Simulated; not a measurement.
**GeNH₂ (quartet): correlated methods under varied settings at a displaced geometry (v1)**

What do other methods and options give for GeNH₂ (quartet) at this geometry, and how long do they take?

The runs use an electronic-structure code, Gaussian basis; the settings change from run to run.

23 further runs of the same task are left out: 2 for a known fault of the program, 9 that didn't finish, 12 set aside as unsound or not needed.

### Step 1. The system

The geometry is a PBE0/def2-TZVP stationary point (not a proven minimum) with its atoms shifted at random (size 0.040 Å). No spin-orbit coupling is included. The filled d shell of Ge may be among the frozen orbitals whatever the setting's name suggests; the logs give the count.

4 atoms, charge 0, spin multiplicity 4.

Atoms are counted from 1 here; the program's logs count them from 0.

Bond lengths: Ge1–N2 1.944 Å, Ge1–H3 1.506 Å, N2–H4 0.998 Å. Angles: N2–Ge1–H3 109.3°, Ge1–N2–H4 111.5°.

### Step 2. CCSD(T) on ROHF/6-31G*

in.yaml

```yaml
crystal:
  periodic: [false, false, false]
  atoms:
    - {symbol: Ge, position_ang: [0.002724, 0.046894, 0.324612]}
    - {symbol: N, position_ang: [-0.074807, -0.185426, -1.603999]}
    - {symbol: H, position_ang: [0.331792, -1.272642, 0.970892]}
    - {symbol: H, position_ang: [0.511406, 0.469849, -2.075192]}
basis:
  gaussian: {orbitals: "6-31G*"}
magnetization: {spin_polarized: false, initial_magnetization: 3}
correlation: {method: ccsd_t, electrons: outside_noble_gas, diis_vectors: 1}
scf: {lower_state_search: light}
```

Run with:

```bash
> dft run in.yaml --threads 1 --pin off --events-out ev --progress --plain --max-ram 2393MiB
```

The log of the run, shortened:

```text
Functional definition: HF
  name "HF"
  cite "Fock, Z. Phys. 61, 126 (1930) doi:10.1007/BF01340294"
  parent pbe
[...]
510 factors; integrals over basis functions are off by at most 6.1e-4 eV
[...]
mean field -57975.61513388 eV, -2130.5645588867 hartree, gradient 2.2e-6 eV, S^2 3.750000; 3 other end points of the search recorded, 0 dependent functions left out
15 core orbitals not correlated: weight in the atoms' cores, before any rotation towards them, 0.999 or more for the frozen orbitals, at most 0.001 for the correlated occupied ones
reference -57975.61513388 eV, -2130.5645588867 hartree; 7, 4 occupied and 32, 35 virtual orbitals, 510 factors
second order -5.08159882 eV of doubles, -0.11478405 eV of singles
cycle   1  -5.68792526 eV  change   -4.9e-1 eV  update   7.1e-2
[...]
cycle  34  -5.99396578 eV  change   -5.5e-6 eV  update   1.2e-5
perturbative correction -0.15649556 eV, -0.0057511057 hartree
Total energy: -57981.76559522 eV, -2130.7905841720 hartree
```

Wall time 8.5 s (1 thread of Intel Xeon at 2.50GHz, shared host).

From the report: correlation -6.1505 eV; T1 0.033; largest double amplitude 0.03.

### Step 3. BCCD(T) on ROHF/cc-pVDZ

Edit in.yaml of step 2 so:

```diff
@@ -8,5 +8,5 @@
 basis:
-  gaussian: {orbitals: "6-31G*"}
+  gaussian: {orbitals: cc-pVDZ}
 magnetization: {spin_polarized: false, initial_magnetization: 3}
-correlation: {method: ccsd_t, electrons: outside_noble_gas, diis_vectors: 1}
-scf: {lower_state_search: light}
+correlation: {method: bccd_t, electrons: outside_noble_gas}
+accuracy: high
```

Launched as before.

The log of the run, shortened:

```text
Functional definition: HF
  name "HF"
  cite "Fock, Z. Phys. 61, 126 (1930) doi:10.1007/BF01340294"
  parent pbe
[...]
1069 factors; integrals over basis functions are off by at most 4.4e-9 eV
[...]
mean field -57982.80327008 eV, -2130.8287180196 hartree, gradient 4.2e-8 eV, S^2 3.750000; 3 other end points of the search recorded, 0 dependent functions left out
[...]
15 core orbitals not correlated: weight in the atoms' cores, before any rotation towards them, 0.999 or more for the frozen orbitals, at most 0.001 for the correlated occupied ones
reference -57982.80327008 eV, -2130.8287180196 hartree; 7, 4 occupied and 29, 32 virtual orbitals, 1069 factors
second order -5.38473159 eV of doubles, -0.11459801 eV of singles
cycle   1  -6.05922928 eV  change   -5.6e-1 eV  update   7.1e-2
[...]
cycle  37  -6.32873824 eV  change  -4.6e-11 eV  update  6.9e-10
perturbative correction -0.17443821 eV, -0.0064104859 hartree
Total energy: -57989.30644652 eV, -2131.0677053461 hartree
```

Run time: 15 s. Hardware: 1 thread of Intel Xeon at 2.50GHz, shared host.

From the report: correlation -6.5032 eV; largest double amplitude 0.04.

### Step 4. MRCISD+Q(relaxed)(5,7)/6-31G

Edit in.yaml of step 3 so:

```diff
@@ -8,5 +8,5 @@
 basis:
-  gaussian: {orbitals: cc-pVDZ}
+  gaussian: {orbitals: 6-31G}
 magnetization: {spin_polarized: false, initial_magnetization: 3}
-correlation: {method: bccd_t, electrons: outside_noble_gas}
+correlation: {method: fic_mrcisd_q_relaxed, electrons: outside_noble_gas, active_space: {window: {electrons: 5, orbitals: 7}}}
 accuracy: high
```

Launched as before.

The log of the run, shortened:

```text
Functional definition: HF
  name "HF"
  cite "Fock, Z. Phys. 61, 126 (1930) doi:10.1007/BF01340294"
  parent pbe
[...]
787 factors; integrals over basis functions are off by at most 3.6e-9 eV
[...]
mean field -57973.67235188 eV, -2130.4931629650 hartree, gradient 2.7e-8 eV, S^2 3.750000; 3 other end points of the search recorded, 0 dependent functions left out
reference -57973.67235188 eV, -2130.4931629650 hartree; 22, 19 occupied and 20, 23 virtual orbitals, 787 factors
state -57974.54137645 eV, -2130.5250990291 hartree
contracted CI cycle   1: correlation 0.00000000 eV, 0.0000000000 hartree, residual 1.37e1 eV
contracted CI cycle   2: correlation -2.73545326 eV, -0.1005260530 hartree, residual 3.02e0 eV
contracted CI cycle   3: correlation -2.89270407 eV, -0.1063049139 hartree, residual 1.29e0 eV
[...]
contracted CI cycle  14: correlation -2.93242424 eV, -0.1077646030 hartree, residual 1.30e-3 eV
contracted CI cycle  15: correlation -2.93242428 eV, -0.1077646045 hartree, residual 6.26e-4 eV
contracted CI cycle  16: correlation -2.93242429 eV, -0.1077646049 hartree, residual 2.94e-4 eV
contracted CI cycle  17: correlation -2.93242429 eV, -0.1077646049 hartree, residual 1.35e-4 eV
contracted CI cycle  18: correlation -2.93242429 eV, -0.1077646049 hartree, residual 5.91e-5 eV
contracted CI cycle  19: correlation -2.93242429 eV, -0.1077646049 hartree, residual 2.61e-5 eV
contracted CI cycle  20: correlation -2.93242429 eV, -0.1077646049 hartree, residual 1.23e-5 eV
contracted CI cycle  21: correlation -2.93242429 eV, -0.1077646049 hartree, residual 5.72e-6 eV
contracted CI cycle  22: correlation -2.93242429 eV, -0.1077646049 hartree, residual 2.71e-6 eV
state -57974.54137645 eV, -2130.5250990291 hartree; corrected -57977.65600008 eV, -2130.6395593363 hartree
Total energy: -57977.65600008 eV, -2130.6395593363 hartree
```

Run time: 18 s. Hardware: 1 thread of Intel Xeon at 2.50GHz, shared host.

From the report: 245 determinants; active occupations 1.96, 1.00, 1.00, 0.99, 0.03, 0.01, 0.00.

### Step 5. BCCD on UHF/def2-mTZVP

in.yaml

```yaml
crystal:
  periodic: [false, false, false]
  atoms:
    - {symbol: Ge, position_ang: [0.002724, 0.046894, 0.324612]}
    - {symbol: N, position_ang: [-0.074807, -0.185426, -1.603999]}
    - {symbol: H, position_ang: [0.331792, -1.272642, 0.970892]}
    - {symbol: H, position_ang: [0.511406, 0.469849, -2.075192]}
basis:
  gaussian: {orbitals: def2-mTZVP}
magnetization: {spin_polarized: true, initial_magnetization: 3}
correlation: {method: bccd, electrons: outside_noble_gas}
scf: {lower_state_search: full}
output: {forces: true}
```

Launched as before.

The log of the run, shortened:

```text
Functional definition: HF
  name "HF"
  cite "Fock, Z. Phys. 61, 126 (1930) doi:10.1007/BF01340294"
  parent pbe
[...]
565 factors; integrals over basis functions are off by at most 1.1e-3 eV
[...]
mean field -57984.17173806 eV, -2130.8790082906 hartree, gradient 1.9e-6 eV, S^2 3.784255; 11 other end points of the search recorded, 0 dependent functions left out
determinant -57984.17173806 eV, -2130.8790082906 hartree, with singles and doubles -57990.21280009 eV, -2131.1010132252 hartree
determinant -57982.63340791 eV, -2130.8224757003 hartree, with singles and doubles -57988.73742989 eV, -2131.0467943704 hartree
15 core orbitals not correlated: weight in the atoms' cores, before any rotation towards them, 0.998 or more for the frozen orbitals, at most 0.002 for the correlated occupied ones
reference -57984.17173806 eV, -2130.8790082906 hartree; 7, 4 occupied and 39, 42 virtual orbitals, 565 factors
second order -5.24881429 eV of doubles, -0.00000000 eV of singles
cycle   1  -6.02061996 eV  change   -1.2e-1 eV  update   1.6e-2
[...]
cycle  17  -6.03127684 eV  change   -5.8e-8 eV  update   4.1e-7
[...]
Total energy: -57990.20301490 eV, -2131.1006536263 hartree
Atom 0 at     0.002724     0.046894     0.324612 Å, force    -0.220368     0.845494    -0.472255 eV/Å
Atom 1 at    -0.074807    -0.185426    -1.603999 Å, force    -0.903145    -0.964251     0.723298 eV/Å
Atom 2 at     0.331792    -1.272642     0.970892 Å, force     0.222838    -0.899445     0.511277 eV/Å
Atom 3 at     0.511406     0.469849    -2.075192 Å, force     0.900675     1.018202    -0.762321 eV/Å
Dipole moment:     0.169758     0.252165     0.046608 e Å
```

Run time: 29 s. Hardware: 1 thread of Intel Xeon at 2.50GHz, shared host.

From the report: ⟨S²⟩ of the determinant 3.784 (pure quartet: 3.75); correlation -6.0313 eV; largest double amplitude 0.03.

### Step 6. BCCD on ROHF/cc-pVDZ

Edit in.yaml of step 5 so:

```diff
@@ -8,6 +8,4 @@
 basis:
-  gaussian: {orbitals: def2-mTZVP}
-magnetization: {spin_polarized: true, initial_magnetization: 3}
+  gaussian: {orbitals: cc-pVDZ}
+magnetization: {spin_polarized: false, initial_magnetization: 3}
 correlation: {method: bccd, electrons: outside_noble_gas}
-scf: {lower_state_search: full}
-output: {forces: true}
```

The command is unchanged.

The log of the run, shortened:

```text
Functional definition: HF
  name "HF"
  cite "Fock, Z. Phys. 61, 126 (1930) doi:10.1007/BF01340294"
  parent pbe
[...]
551 factors; integrals over basis functions are off by at most 9.8e-4 eV
[...]
mean field -57982.80312290 eV, -2130.8287126112 hartree, gradient 1.7e-6 eV, S^2 3.750000; 3 other end points of the search recorded, 0 dependent functions left out
[...]
15 core orbitals not correlated: weight in the atoms' cores, before any rotation towards them, 0.999 or more for the frozen orbitals, at most 0.001 for the correlated occupied ones
reference -57982.80312290 eV, -2130.8287126112 hartree; 7, 4 occupied and 29, 32 virtual orbitals, 551 factors
second order -5.38471708 eV of doubles, -0.11459848 eV of singles
cycle   1  -6.05923332 eV  change   -5.6e-1 eV  update   7.1e-2
[...]
cycle  16  -6.32874232 eV  change    1.6e-6 eV  update   7.5e-6
Total energy: -57989.13186522 eV, -2131.0612896017 hartree
```

Wall time 7.5 s (1 thread of Intel Xeon at 2.50GHz, shared host).

From the report: correlation -6.3287 eV; largest double amplitude 0.04.

### Step 7. CCSD(T) on ROHF/def2-SVP

Edit in.yaml of step 6 so:

```diff
@@ -8,4 +8,6 @@
 basis:
-  gaussian: {orbitals: cc-pVDZ}
+  gaussian: {orbitals: def2-SVP, fitting: {mean_field: def2-universal-jkfit}}
 magnetization: {spin_polarized: false, initial_magnetization: 3}
-correlation: {method: bccd, electrons: outside_noble_gas}
+correlation: {method: ccsd_t, electrons: valence, diis_vectors: 1}
+accuracy: high
+output: {forces: true}
```

The command is unchanged.

The log of the run, shortened:

```text
Functional definition: HF
  name "HF"
  cite "Fock, Z. Phys. 61, 126 (1930) doi:10.1007/BF01340294"
  parent pbe
[...]
379 factors; integrals over basis functions are off by at most 3.4e-1 eV
[...]
mean field -57975.14142771 eV, -2130.5471505060 hartree, gradient 1.9e-8 eV, S^2 3.750000; 4 other end points of the search recorded, 0 dependent functions left out
[...]
10 core orbitals not correlated: weight in the atoms' cores, before any rotation towards them, 1.000 or more for the frozen orbitals, at most 0.000 for the correlated occupied ones
reference -57975.14142771 eV, -2130.5471505060 hartree; 12, 9 occupied and 34, 37 virtual orbitals, 379 factors
second order -8.98540271 eV of doubles, -0.12181512 eV of singles
cycle   1  -9.21410627 eV  change   -1.0e-1 eV  update   8.2e-2
[...]
cycle  73  -9.63253763 eV  change   -1.4e-9 eV  update   1.9e-9
perturbative correction -0.27585909 eV, -0.0101376345 hartree
[...]
Total energy: -57985.04982442 eV, -2130.9112773690 hartree
Atom 0 at     0.002724     0.046894     0.324612 Å, force    -0.117446     0.618732    -0.363283 eV/Å
Atom 1 at    -0.074807    -0.185426    -1.603999 Å, force    -1.071537    -1.182033     0.767697 eV/Å
Atom 2 at     0.331792    -1.272642     0.970892 Å, force     0.149472    -0.630172     0.368602 eV/Å
Atom 3 at     0.511406     0.469849    -2.075192 Å, force     1.039511     1.193472    -0.773016 eV/Å
Dipole moment:     0.140480     0.214670    -0.025604 e Å
```

Run time: 68 s. Hardware: 1 thread of Intel Xeon at 2.50GHz, shared host.

From the report: correlation -9.9084 eV; T1 0.026; largest double amplitude 0.03.

### Step 8. All runs side by side

Where basis and cores are those of an earlier UCCSDT(Q)/cc-pVDZ run (-57989.3586 eV), and the state is the same kind, the miss against it is given.

```csv
level,correlated,functions,energy (eV),from UCCSDT(Q) (meV),time
CCSD(T) on ROHF/6-31G*,outside noble gas,54,-57981.7656,,8.5 s
BCCD(T) on ROHF/cc-pVDZ,outside noble gas,51,-57989.3064,52.1,15 s
"MRCISD+Q(relaxed)(5,7)/6-31G",outside noble gas,42,-57977.6560,,18 s
BCCD on UHF/def2-mTZVP,outside noble gas,61,-57990.2030,,29 s
BCCD on ROHF/cc-pVDZ,outside noble gas,51,-57989.1319,226.7,7.5 s
CCSD(T) on ROHF/def2-SVP,valence,56,-57985.0498,,68 s
```

### Step 9. Results

| quantity | value |
| --- | --- |
| runs | 6 |
| quickest | BCCD on ROHF/cc-pVDZ, 7.5 s |
| slowest | CCSD(T) on ROHF/def2-SVP, 68 s |

**Reading.** Total energies in different bases, with other cores or another treatment of relativity can't be set against each other. CCSD(T) on ROHF/def2-SVP took 9 times as long as BCCD on ROHF/cc-pVDZ; the jobs differ in more than the method. Among the correlated runs with a miss given, it spans +52 to +227 meV.
